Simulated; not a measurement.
Geometry optimisation, DFT PBE, scalar-relativistic, plane waves, PAW.

input.yaml

```yaml
accuracy: low
crystal:
  lattice:
    - [6.034245, 0.0, 0.0]
    - [0.0, 6.034245, 0.0]
    - [0.0, 0.0, 16.525684]
  atoms:
    - { symbol: Ga, position: [0.25, 0.75, 0.1517977] }
    - { symbol: Ga, position: [0.75, 0.75, 0.1517977] }
    - { symbol: Ir, position: [0.0, 0.0, 0.0605119] }
    - { symbol: Rh, position: [0.0, 0.0, 0.2430836] }
    - { symbol: Ga, position: [0.75, 0.25, 0.1517977] }
    - { symbol: Ga, position: [0.25, 0.25, 0.1517977] }
    - { symbol: Ir, position: [0.5, 0.5, 0.0605119] }
    - { symbol: Rh, position: [0.5, 0.5, 0.2430836] }
    - { symbol: Ga, position: [0.25, 0.25, 0.3343694] }
    - { symbol: Ga, position: [0.75, 0.25, 0.3343694] }
    - { symbol: Ir, position: [0.0, 0.5, 0.2430836] }
    - { symbol: Rh, position: [0.0, 0.5, 0.0605119] }
    - { symbol: Ga, position: [0.75, 0.75, 0.3343694] }
    - { symbol: Ga, position: [0.25, 0.75, 0.3343694] }
    - { symbol: Ir, position: [0.5, 0.0, 0.2430836] }
    - { symbol: Rh, position: [0.5, 0.0, 0.0605119] }
    - { symbol: C, position: [0.4075761, 0.5857942, 0.4245321] }
basis:
  ecutwfc: 420.0
kpoints:
  mp_grid: { grid: [3, 3, 1] }
hamiltonian:
  xc: pbe
scf:
  occupations: { method: fermi_dirac, width: 0.1 }
  lower_state_search: "off"
relax:
  f_tol: 0.08
  max_steps: 25
  adjacent_minimum: "off"
  constraints: [{ sites: [2, 6, 11, 15] }]
```

Command:

```bash
$ dft run input.yaml --threads 4 --pin off --max-ram 10240MiB --backend cpu --events-out ev --progress --plain --runs-dir out
```

Task: Where does it end, and by what steps?

Result: The run converged. Limits of this set-up: coarse k mesh, thin slab, slab without dipole correction, a typed lattice constant that wasn't relaxed here, low accuracy level. After 8 steps the energy has fallen by 3.256 eV; C17 moved furthest, 1.20 Å. Joined: Rh8–C17 (3.09 → 2.33 Å), Ga9–C17 (2.69 → 2.07 Å), Ga10–C17 (3.26 → 2.07 Å), Ga13–C17 (2.73 → 2.07 Å).

| step | energy less start (eV) | largest force component (eV/Å) | accepted |
| --- | --- | --- | --- |
| 0 | 0.0000 | 2.140 | yes |
| 1 | -1.1775 | 1.980 | yes |
| 2 | -1.9306 | 1.740 | yes |
| 3 | -2.4607 | 1.369 | yes |
| 4 | -2.8059 | 0.829 | yes |
| 5 | -3.0751 | 0.518 | yes |
| 6 | -3.2432 | 0.240 | yes |
| 7 | -3.2545 | 0.117 | yes |
| 8 | -3.2559 | 0.016 | yes |

```xyz
17
Lattice="6.0342 0.0000 0.0000 0.0000 6.0342 0.0000 0.0000 0.0000 16.5257" Properties=species:S:1:pos:R:3
Ga 1.474 4.561 2.299
Ga 4.560 4.561 2.299
Ir 0.000 0.000 1.000
Rh -0.001 0.001 4.512
Ga 4.560 1.474 2.299
Ga 1.474 1.474 2.299
Ir 3.017 3.017 1.000
Rh 3.016 3.018 3.748
Ga 1.611 1.613 5.493
Ga 4.421 1.613 5.494
Ir -0.001 3.018 3.978
Rh 0.000 3.017 1.000
Ga 4.421 4.423 5.493
Ga 1.611 4.423 5.493
Ir 3.016 0.001 3.978
Rh 3.017 0.000 1.000
C 3.016 3.018 6.082
```

Whether the end is a true minimum wasn't checked by a vibrational analysis.

Time of the run: 60 s on 4 threads of AMD EPYC 9R14 (Zen 4), with other jobs on the host, peak memory 2.1 GiB.
